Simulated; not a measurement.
**BN: Al on a B site**

Aim: put Al on a B site into a supercell of BN, relax it, and see where its spin, its levels and any extra charge sit.

Program: an electronic-structure code. Level of theory: DFT PBE, scalar-relativistic, plane waves, PAW. These are calculated values, not measurements.

### 1 The structure to begin with

Symmetry: P6_3mc, No. 186, hexagonal system. Conventional cell: a = 2.554 Å, b = 2.554 Å, c = 4.227 Å, α = 90.00°, β = 90.00°, γ = 120.00°. Around B (site symmetry 3m) lie 4 N at 1.57 to 1.58 Å. Around N (site symmetry 3m) lie 4 B at 1.57 to 1.58 Å.

As a file:

```xyz
48
Lattice="-3.8309 2.2118 -4.2269 3.8309 -2.2118 -4.2269 -3.8309 -6.6353 4.2269" Properties=species:S:1:pos:R:3 pbc="T T T"
B    -1.2770    0.7373   -4.2280
B     2.5539   -1.4745   -4.2280
B    -6.3848   -3.6863   -0.0012
B    -2.5539   -5.8981   -0.0012
B     0.0000   -5.8981   -0.0012
B    -3.8309   -3.6863   -0.0012
B    -1.2770   -3.6863   -0.0012
B    -1.2770   -3.6863   -4.2280
B    -2.5539   -1.4745   -0.0012
B    -2.5539   -1.4745   -4.2280
B     0.0000   -1.4745   -4.2280
B     0.0000   -1.4745   -0.0012
B     1.2770   -0.7373   -6.3414
B     1.2770   -0.7373   -2.1146
B    -3.8309   -5.1608   -2.1146
B    -3.8309   -5.1608    2.1123
B    -5.1079   -2.9490   -2.1146
B    -1.2770   -5.1608   -2.1146
B     1.2770   -5.1608   -2.1146
B    -2.5539   -2.9490   -2.1146
B     0.0000   -2.9490   -2.1146
B    -3.8309   -0.7373   -2.1146
B    -1.2770   -0.7373   -2.1146
B    -1.2770   -0.7373   -6.3414
N    -1.2770    0.7373   -5.8108
N    -1.2770    0.7373   -1.5839
N    -2.5539   -5.8981    2.6429
N    -2.5539   -5.8981   -1.5839
N     0.0000   -5.8981   -1.5839
N    -3.8309   -3.6863   -1.5839
N    -1.2770   -3.6863   -1.5839
N    -5.1079   -1.4745   -1.5839
N    -2.5539   -1.4745   -1.5839
N     1.2770   -3.6863   -1.5839
N     0.0000   -1.4745   -5.8108
N     0.0000   -1.4745   -1.5839
N    -2.5539    1.4745   -3.6973
N     1.2770   -0.7373   -3.6973
N    -3.8309   -5.1608   -3.6973
N    -3.8309   -5.1608    0.5295
N    -1.2770   -5.1608    0.5295
N    -1.2770   -5.1608   -3.6973
N    -2.5539   -2.9490    0.5295
N    -2.5539   -2.9490   -3.6973
N     0.0000   -2.9490   -3.6973
N    -3.8309   -0.7373   -3.6973
N    -1.2770   -0.7373   -3.6973
N     2.5539   -2.9490   -3.6973
```

The runs take a perfect supercell of 48 atoms; the defect goes to fractional position (0.667, 0.334, 0.000).

### 2 The perfect supercell

input.yaml reads:

```yaml
crystal:
  lattice:
    - [-3.830909, 2.211777, -4.226855]
    - [3.830909, -2.211777, -4.226855]
    - [-3.830909, -6.63533, 4.226855]
  atoms:
    - { symbol: B, position: [0.666805, 0.333471, 0.0] }
    - { symbol: B, position: [0.166805, 0.833471, 0.0] }
    - { symbol: B, position: [0.833472, 0.000138, 0.833333] }
    - { symbol: B, position: [0.333472, 0.500138, 0.833333] }
    - { symbol: B, position: [0.000138, 0.666804, 0.666667] }
    - { symbol: B, position: [0.500138, 0.166804, 0.666667] }
    - { symbol: B, position: [0.166805, 0.333471, 0.5] }
    - { symbol: B, position: [0.666805, 0.833471, 0.5] }
    - { symbol: B, position: [0.333472, 0.000138, 0.333333] }
    - { symbol: B, position: [0.833472, 0.500138, 0.333333] }
    - { symbol: B, position: [0.500138, 0.666804, 0.166667] }
    - { symbol: B, position: [0.000138, 0.166804, 0.166667] }
    - { symbol: B, position: [0.583471, 0.916805, 0.0] }
    - { symbol: B, position: [0.083471, 0.416805, 0.0] }
    - { symbol: B, position: [0.750138, 0.583472, 0.833333] }
    - { symbol: B, position: [0.250138, 0.083472, 0.833333] }
    - { symbol: B, position: [0.916804, 0.250138, 0.666667] }
    - { symbol: B, position: [0.416804, 0.750138, 0.666667] }
    - { symbol: B, position: [0.083471, 0.916805, 0.5] }
    - { symbol: B, position: [0.583471, 0.416805, 0.5] }
    - { symbol: B, position: [0.250138, 0.583472, 0.333333] }
    - { symbol: B, position: [0.750138, 0.083472, 0.333333] }
    - { symbol: B, position: [0.416804, 0.250138, 0.166667] }
    - { symbol: B, position: [0.916804, 0.750138, 0.166667] }
    - { symbol: "N", position: [0.854029, 0.520695, 0.0] }
    - { symbol: "N", position: [0.354029, 0.020695, 0.0] }
    - { symbol: "N", position: [0.020696, 0.187362, 0.833333] }
    - { symbol: "N", position: [0.520696, 0.687362, 0.833333] }
    - { symbol: "N", position: [0.187362, 0.854028, 0.666667] }
    - { symbol: "N", position: [0.687362, 0.354028, 0.666667] }
    - { symbol: "N", position: [0.354029, 0.520695, 0.5] }
    - { symbol: "N", position: [0.854029, 0.020695, 0.5] }
    - { symbol: "N", position: [0.520696, 0.187362, 0.333333] }
    - { symbol: "N", position: [0.020696, 0.687362, 0.333333] }
    - { symbol: "N", position: [0.687362, 0.854028, 0.166667] }
    - { symbol: "N", position: [0.187362, 0.354028, 0.166667] }
    - { symbol: "N", position: [0.770695, 0.104029, 0.0] }
    - { symbol: "N", position: [0.270695, 0.604029, 0.0] }
    - { symbol: "N", position: [0.937362, 0.770696, 0.833333] }
    - { symbol: "N", position: [0.437362, 0.270696, 0.833333] }
    - { symbol: "N", position: [0.104028, 0.437362, 0.666667] }
    - { symbol: "N", position: [0.604028, 0.937362, 0.666667] }
    - { symbol: "N", position: [0.270695, 0.104029, 0.5] }
    - { symbol: "N", position: [0.770695, 0.604029, 0.5] }
    - { symbol: "N", position: [0.437362, 0.770696, 0.333333] }
    - { symbol: "N", position: [0.937362, 0.270696, 0.333333] }
    - { symbol: "N", position: [0.604028, 0.437362, 0.166667] }
    - { symbol: "N", position: [0.104028, 0.937362, 0.166667] }
basis:
  ecutwfc: 420
  fft_grid_basis: typed
kpoints:
  mp_grid: { grid: [2, 2, 2] }
hamiltonian:
  xc: pbe
  pseudopotentials: { kind: paw }
scf:
  occupations: { method: gaussian, width: 0.05 }
output:
  forces: true
  stress: false
  eigenvalues: true
  bader: false
  write_density: true
  volumetric_format: npy
```

On the command line:

```console
> dft run input.yaml --threads 4 --pin off --max-ram 10240MiB --backend cpu --events-out ev --progress --plain --runs-dir out
```

Log, cut to the lines that bear on the results:

```text
Warning: the atoms were moved onto the symmetric positions of the space group found under crystal.symmetry.tolerance 1.0e-5 (fractional; no operation is sought that the atoms, as they stand in a round, miss by more than twice it, and no atom is moved by as much as it), and the run uses [...]
Warning: RAYON_NUM_THREADS=4 ignored (pool sized by the plan → 4); use --threads N
[...]
Pseudopotentials: kind: paw
Pseudopotential: B, paw, valence charge 3, recommended cutoff 420 eV (normal), B.paw
Pseudopotential: N, paw, valence charge 5, recommended cutoff 420 eV (normal), N.paw
Functional definition: PBE
[...]
Crystal: 48 atoms, lattice volume = 286.517 Å³
Basis set: ecut = 420 eV, 5613 PW (Γ), exchange–correlation on 90×90×120 points (8 copies of the dense FFT grid, shifted against one another)
[...]
SCF iter   1: F=—  HF=-13013.786886 eV  |F-HF|=—  |Δ(HF+E_count)|=         —  Δρ=2.78e-3  dr2=1.16e-2  ethr=1.77e-3  ⟨swp⟩=6.0  Hψ=2978  notcnv=0  defer=90
[...]
SCF iter   6: F=-13013.790987 eV  HF=-13013.790987 eV  |F-HF|=2.12e-9  |Δ(HF+E_count)|=   4.76e-8  Δρ=9.18e-7  dr2=1.62e-9  ethr=2.33e-11  ⟨swp⟩=8.0  Hψ=2033  notcnv=0
[...]
SCF converged after 6 iterations
Free energy (F): -13013.790987 eV
[...]
E sigma→0 (E₀):  -13013.790987 eV
Fermi energy:    13.774957 eV
[...]
--- Forces (eV/Å), atoms counted from 1 ---
  atom   1  B     -0.00120093     0.00069336     0.01582908
  atom   2  B     -0.00120093     0.00069336     0.01582908
  atom   3  B     -0.00120093     0.00069336     0.01582908
  atom   4  B     -0.00120093     0.00069336     0.01582908
  atom   5  B     -0.00120093     0.00069336     0.01582908
  atom   6  B     -0.00120093     0.00069336     0.01582908
  atom   7  B     -0.00120093     0.00069336     0.01582908
  atom   8  B     -0.00120093     0.00069336     0.01582908
[...]
--- Band table (eV; the first three rows and the last of 5) ---
[...]
```

It took 4.8 s on 4 threads of Arm Neoverse N1, shared host; peak memory 1.2 GiB.

### 3 Relaxing the defect cell


input.yaml reads:

```yaml
crystal:
  lattice:
    - [-3.830909, 2.211777, -4.226855]
    - [3.830909, -2.211777, -4.226855]
    - [-3.830909, -6.63533, 4.226855]
  atoms:
    - { symbol: Al, position: [0.6718365843, 0.3331421414, 0.0016830844], spin: 0.5 }
    - { symbol: B, position: [0.166805, 0.833471, 0.0] }
    - { symbol: B, position: [0.8365864703, 0.0019324047, 0.8298158168] }
    - { symbol: B, position: [0.3353263831, 0.4998768518, 0.8381131536] }
    - { symbol: B, position: [0.000138, 0.666804, 0.666667] }
    - { symbol: B, position: [0.4988944649, 0.1629777384, 0.6661236745] }
    - { symbol: B, position: [0.166805, 0.333471, 0.5] }
    - { symbol: B, position: [0.666805, 0.833471, 0.5] }
    - { symbol: B, position: [0.333472, 0.000138, 0.333333] }
    - { symbol: B, position: [0.8192652665, 0.5050228614, 0.3278553751] }
    - { symbol: B, position: [0.4949540249, 0.6638708948, 0.1627568412] }
    - { symbol: B, position: [0.0003751733, 0.1683905202, 0.1714553667] }
    - { symbol: B, position: [0.582751143, 0.9238859917, 0.0054522282] }
    - { symbol: B, position: [0.0934179459, 0.4166311725, 0.0084142461] }
    - { symbol: B, position: [0.7510583003, 0.5817989449, 0.8357294519] }
    - { symbol: B, position: [0.244840176, 0.0742274719, 0.8260284345] }
    - { symbol: B, position: [0.916804, 0.250138, 0.666667] }
    - { symbol: B, position: [0.416804, 0.750138, 0.666667] }
    - { symbol: B, position: [0.083471, 0.916805, 0.5] }
    - { symbol: B, position: [0.583471, 0.416805, 0.5] }
    - { symbol: B, position: [0.250138, 0.583472, 0.333333] }
    - { symbol: B, position: [0.750138, 0.083472, 0.333333] }
    - { symbol: B, position: [0.4234167528, 0.2493431746, 0.171098948] }
    - { symbol: B, position: [0.9105932776, 0.7479070775, 0.16581676] }
    - { symbol: "N", position: [0.8535781878, 0.5163884056, 0.0013900859], spin: 0.5 }
    - { symbol: "N", position: [0.3529111677, 0.0279860725, -0.0005048045] }
    - { symbol: "N", position: [0.0187820494, 0.1836939855, 0.8337670889] }
    - { symbol: "N", position: [0.5132804957, 0.6849877832, 0.8310264828] }
    - { symbol: "N", position: [0.187362, 0.854028, 0.666667] }
    - { symbol: "N", position: [0.6884667016, 0.3562641815, 0.6669459007] }
    - { symbol: "N", position: [0.354029, 0.520695, 0.5] }
    - { symbol: "N", position: [0.854029, 0.020695, 0.5] }
    - { symbol: "N", position: [0.520696, 0.187362, 0.333333] }
    - { symbol: "N", position: [0.0203726974, 0.6841692577, 0.3366942956] }
    - { symbol: "N", position: [0.687362, 0.854028, 0.166667] }
    - { symbol: "N", position: [0.187362, 0.354028, 0.166667] }
    - { symbol: "N", position: [0.7698370234, 0.0968175261, -0.0035707455], spin: 0.5 }
    - { symbol: "N", position: [0.2693319985, 0.6060027642, 0.0033149516] }
    - { symbol: "N", position: [0.937362, 0.770696, 0.833333] }
    - { symbol: "N", position: [0.4396810093, 0.263961847, 0.8398730446], spin: 0.5 }
    - { symbol: "N", position: [0.104028, 0.437362, 0.666667] }
    - { symbol: "N", position: [0.6088400439, 0.9356677371, 0.6665350551] }
    - { symbol: "N", position: [0.270695, 0.104029, 0.5] }
    - { symbol: "N", position: [0.770695, 0.604029, 0.5] }
    - { symbol: "N", position: [0.437362, 0.770696, 0.333333] }
    - { symbol: "N", position: [0.9355810591, 0.2758129119, 0.3377464093] }
    - { symbol: "N", position: [0.6058215987, 0.4331050856, 0.1657448259], spin: 0.5 }
    - { symbol: "N", position: [0.104028, 0.937362, 0.166667] }
magnetization:
  spin_polarized: true
basis:
  ecutwfc: 420
  fft_grid_basis: typed
kpoints:
  mp_grid: { grid: [2, 2, 2] }
hamiltonian:
  xc: pbe
  pseudopotentials: { kind: paw }
scf:
  occupations: { method: gaussian, width: 0.05 }
output:
  forces: true
  stress: false
  eigenvalues: false
  bader: false
  write_density: false
  volumetric_format: npy
  populations: true
relax:
  adjacent_minimum: "off"
  max_steps: 30
  f_tol: 0.05
```

On the command line:

```console
> dft run input.yaml --threads 4 --pin off --max-ram 10240MiB --backend cpu --events-out ev --progress --plain --runs-dir out
```

Log:

```text
settings of this run that can trade accuracy for cost: output.eigenvalues: false. Do not mix this run's numbers with those of runs without the same settings; the input reference describes each key
Warning: RAYON_NUM_THREADS=4 ignored (pool sized by the plan → 4); use --threads N
Engine: dft, aarch64-unknown-linux-gnu
[... 1 set-up line as earlier in the session ...]
Pseudopotential: Al, paw, valence charge 3, recommended cutoff 420 eV (normal), Al.paw
[... 3 set-up lines as earlier in the session ...]
  parameter kappa = 0.804
  parameter beta = 0.06672455060314922
  exchange = pbe_x(kappa = kappa, mu = beta*pi^2/3)
  correlation = pbe_c(beta = beta)
Crystal: 48 atoms, lattice volume = 286.517 Å³
Basis set: ecut = 420 eV, 5613 PW (Γ), exchange–correlation on 90×90×120 points (8 copies of the dense FFT grid, shifted against one another)
Bands: 146, of which v1, the nominal top of the filled ones, is band 96 counted from 1 (95 counted from 0)
Symmetry: 1 space group operations
Space group: P1 (ITA 1), of the structure as read, at distance tolerance 6.6e-5 Å
Magnetic group: BNS 1.1 (UNI 1), of the structure as read, at distance tolerance 6.6e-5 Å
k-points: 8
Non-local potential: Al, projectors of the file, l = 0: 2, l = 1: 2, l = 2: 1
Non-local potential: B, projectors of the file, l = 0: 2, l = 1: 2, l = 2: 1
Non-local potential: N, projectors of the file, l = 0: 2, l = 1: 2, l = 2: 1
PAW form: soft (Blöchl's): semilocal exchange-correlation on the pseudo side does not see the compensation charge
PAW one-centre angular grid: Al, 110 points (default); XC on 64 Gauss nodes
PAW one-centre angular grid: B, 110 points (default); XC on 64 Gauss nodes
PAW one-centre angular grid: N, 110 points (default); XC on 64 Gauss nodes
Initial density: superposition of atomic densities (chi_scale 0.1, normalization cell, long waves kept (reshape's long-wave potential 0.05 eV rms))
Starting moments: Σ|m| = 2.5 μB on 5 of 48 sites
Initial wavefunctions: pseudopotential atomic-orbital guess
Functional: x = pbe(κ = 0.804, μ = 0.2195149727645171), c = pbe(β = 0.06672455060314922)
SCF iter   1: F=—  HF=-13406.873274 eV  |F-HF|=—  |Δ(HF+E_count)|=         —  Δρ=8.47e-2 (↑7.29e-2 ↓8.47e-2)  dr2=5.85e1  dr2_m=5.50e-1  M=0.000 μB ∫|m|=0.361 μB  β_m=0.30  ethr=3.10e-3  ⟨swp⟩=6.0  Hψ=9856  notcnv=0  defer=337
preconditioner: auto → Resta (q_TF=auto, 2.552 Å⁻¹)  ε∞=3.8  [insulator: Δε(μ)=6.326 eV  Ē_g=18.063 eV  σ=0.050 eV  W_gap=1.00  n_scr=78 (ndim 8)  ℏωp=30.4 eV  f_vac=0.000  D(μ)=0.00/eV (n_scr^D=0)  ε∞_Penn≈3.8]
spin=Collinear: Resta preconditioning applied to the charge; magnetization (m = ρ↑ − ρ↓) channel mixes plain (no charge-response kernel on spin).
SCF iter   2: F=—  HF=-13393.982197 eV  |F-HF|=—  |Δ(HF+E_count)|=    1.29e1  Δρ=5.15e-2 (↑4.47e-2 ↓5.15e-2)  dr2=2.04e1  dr2_m=2.83e-1  M=0.000 μB ∫|m|=0.282 μB  β_m=0.30  ethr=3.10e-3  ⟨swp⟩=2.1  Hψ=4268  notcnv=0  defer=694
SCF iter   3: F=—  HF=-13388.220355 eV  |F-HF|=—  |Δ(HF+E_count)|=    5.76e0  Δρ=2.26e-2 (↑2.26e-2 ↓2.12e-2)  dr2=2.80e0  dr2_m=1.50e-1  M=0.000 μB ∫|m|=0.228 μB  β_m=0.30  ethr=3.10e-3  ⟨swp⟩=3.3  Hψ=3393  notcnv=0  defer=694
SCF iter   4: F=—  HF=-13387.721114 eV  |F-HF|=—  |Δ(HF+E_count)|=   4.99e-1  Δρ=6.64e-3 (↑6.64e-3 ↓5.82e-3)  dr2=5.38e-2  dr2_m=7.90e-2  M=0.000 μB ∫|m|=0.173 μB  β_m=0.30  ethr=1.46e-3  ⟨swp⟩=3.0  Hψ=4316  notcnv=0  defer=694
SCF iter   5: F=—  HF=-13387.763700 eV  |F-HF|=—  |Δ(HF+E_count)|=   4.26e-2  Δρ=4.75e-3 (↑4.75e-3 ↓4.46e-3)  dr2=2.32e-2  dr2_m=4.28e-2  M=0.000 μB ∫|m|=0.134 μB  β_m=0.30  ethr=2.80e-5  ⟨swp⟩=1.6  Hψ=2138  notcnv=0  defer=694
SCF iter   6: F=—  HF=-13387.795367 eV  |F-HF|=—  |Δ(HF+E_count)|=   3.17e-2  Δρ=3.15e-3 (↑2.94e-3 ↓3.15e-3)  dr2=1.93e-3  dr2_m=2.33e-2  M=0.000 μB ∫|m|=0.103 μB  β_m=0.30  ethr=1.21e-5  ⟨swp⟩=2.0  Hψ=3327  notcnv=0  defer=694
[... 110 lines left out ...]
    - { symbol: B, position: [0.08201309446987318, 0.9160305134770325, 0.49930514114546354] }
    - { symbol: B, position: [0.5831893216639841, 0.4171912207220192, 0.5016476996225816] }
    - { symbol: B, position: [0.2487994153829043, 0.5839941077846037, 0.33484046929587236] }
    - { symbol: B, position: [0.7497043776637042, 0.08310308088185481, 0.3344651847072794] }
    - { symbol: B, position: [0.4150868552544333, 0.2530236719117794, 0.17287880394559468] }
    - { symbol: B, position: [0.9232372801304601, 0.7548249352462796, 0.16881006120012976] }
    - { symbol: N, position: [0.8738476513722422, 0.5400714853889579, 0.0004777014809540653] }
    - { symbol: N, position: [0.3578676213171791, 0.023479654174346526, 0.00046447614795060155] }
    - { symbol: N, position: [0.017955442574336178, 0.18716746769152198, 0.8334231923116449] }
    - { symbol: N, position: [0.5199822503819973, 0.6835367304061805, 0.8318363692087835] }
    - { symbol: N, position: [0.18550255753774433, 0.8512471862101552, 0.6649539258105217] }
    - { symbol: N, position: [0.6861014659393587, 0.3533355621321025, 0.6669629168073448] }
    - { symbol: N, position: [0.3529966877165499, 0.5199317495609266, 0.5002556840261934] }
    - { symbol: N, position: [0.8532161573235549, 0.020148207117707928, 0.5007006330301207] }
    - { symbol: N, position: [0.521025945935899, 0.18678546711350932, 0.3360072565977925] }
    - { symbol: N, position: [0.01962366811337113, 0.6868679033242232, 0.333994650602025] }
    - { symbol: N, position: [0.6886244794054567, 0.8521871607259548, 0.16910392260405727] }
    - { symbol: N, position: [0.18500473240660173, 0.35422589752611855, 0.1675136023445669] }
    - { symbol: N, position: [0.78424400871562, 0.07373566129477432, 0.0004527762980649219] }
    - { symbol: N, position: [0.27635876297944895, 0.6042991624726202, 0.0004642175108990759] }
    - { symbol: N, position: [0.9425599521180578, 0.7694300040502853, 0.8307461856655725] }
    - { symbol: N, position: [0.40824462394644, 0.2619632469892825, 0.8122482746941546] }
    - { symbol: N, position: [0.09882569778498689, 0.4379070365528705, 0.6640172764025095] }
    - { symbol: N, position: [0.6025575378813846, 0.937025099759703, 0.667552418524778] }
    - { symbol: N, position: [0.2669606483873367, 0.10232012746178779, 0.49632200281235184] }
    - { symbol: N, position: [0.7711141126183847, 0.6064751395167838, 0.5046221814041119] }
    - { symbol: N, position: [0.4352804450498318, 0.7743670234274012, 0.33692175035895794] }
    - { symbol: N, position: [0.9354889877529313, 0.26993763190967224, 0.333383974680543] }
    - { symbol: N, position: [0.5964786807844985, 0.4502060892445048, 0.188693497656104] }
    - { symbol: N, position: [0.11228871189954576, 0.9391691888053311, 0.17019203132523517] }
--- Löwdin populations: 48 sites ---
  site symbol       q [e]    m [muB]
     0     Al      1.6655    -0.0000
     1      B      2.6703    -0.0000
     2      B      2.6958    -0.0000
     3      B      2.6952    -0.0000
     4      B      2.6931    -0.0000
     5      B      2.6935    -0.0000
     6      B      2.6796    -0.0000
     7      B      2.6796    -0.0000
     8      B      2.6931    -0.0000
     9      B      2.6935    -0.0000
    10      B      2.6952    -0.0000
    11      B      2.6958    -0.0000
    12      B      2.6920     0.0000
    13      B      2.6910    -0.0000
    14      B      2.6873    -0.0000
    15      B      2.6902    -0.0000
    16      B      2.6802    -0.0000
    17      B      2.6815    -0.0000
    18      B      2.6786    -0.0000
    19      B      2.6786    -0.0000
    20      B      2.6802    -0.0000
    21      B      2.6815    -0.0000
    22      B      2.6902     0.0000
    23      B      2.6873    -0.0000
    24      N      5.4949     0.0000
    25      N      5.3171    -0.0000
    26      N      5.2915     0.0000
    27      N      5.2914     0.0000
    28      N      5.2884     0.0000
    29      N      5.2896     0.0000
    30      N      5.2884     0.0000
    31      N      5.2884     0.0000
    32      N      5.2884     0.0000
    33      N      5.2896     0.0000
    34      N      5.2914     0.0000
    35      N      5.2915     0.0000
    36      N      5.5028     0.0000
    37      N      5.2935     0.0000
    38      N      5.2839     0.0000
    39      N      5.5013     0.0000
    40      N      5.2856     0.0000
    41      N      5.2930     0.0000
    42      N      5.2843     0.0000
    43      N      5.2844     0.0000
    44      N      5.2856     0.0000
    45      N      5.2930     0.0000
    46      N      5.5013     0.0000
    47      N      5.2839     0.0000
  spilling = 0.003794 (of n_electrons = 192.000000)
settings of this run that can trade accuracy for cost: output.eigenvalues: false. Do not mix this run's numbers with those of runs without the same settings; the input reference describes each key
```

Wall time 85 s (4 threads of Arm Neoverse N1, shared host); peak memory 1.5 GiB.

| step | energy from step 1 (eV) | largest force component (eV/Å) |
| --- | --- | --- |
| 1 | 0.000 | 12.567 |
| 2 | -3.864 | 5.691 |
| 3 | -5.200 | 0.223 |
| 4 | -5.207 | 0.028 |
| 5 | -5.207 | 0.028 |

[end of part 1 of 3]
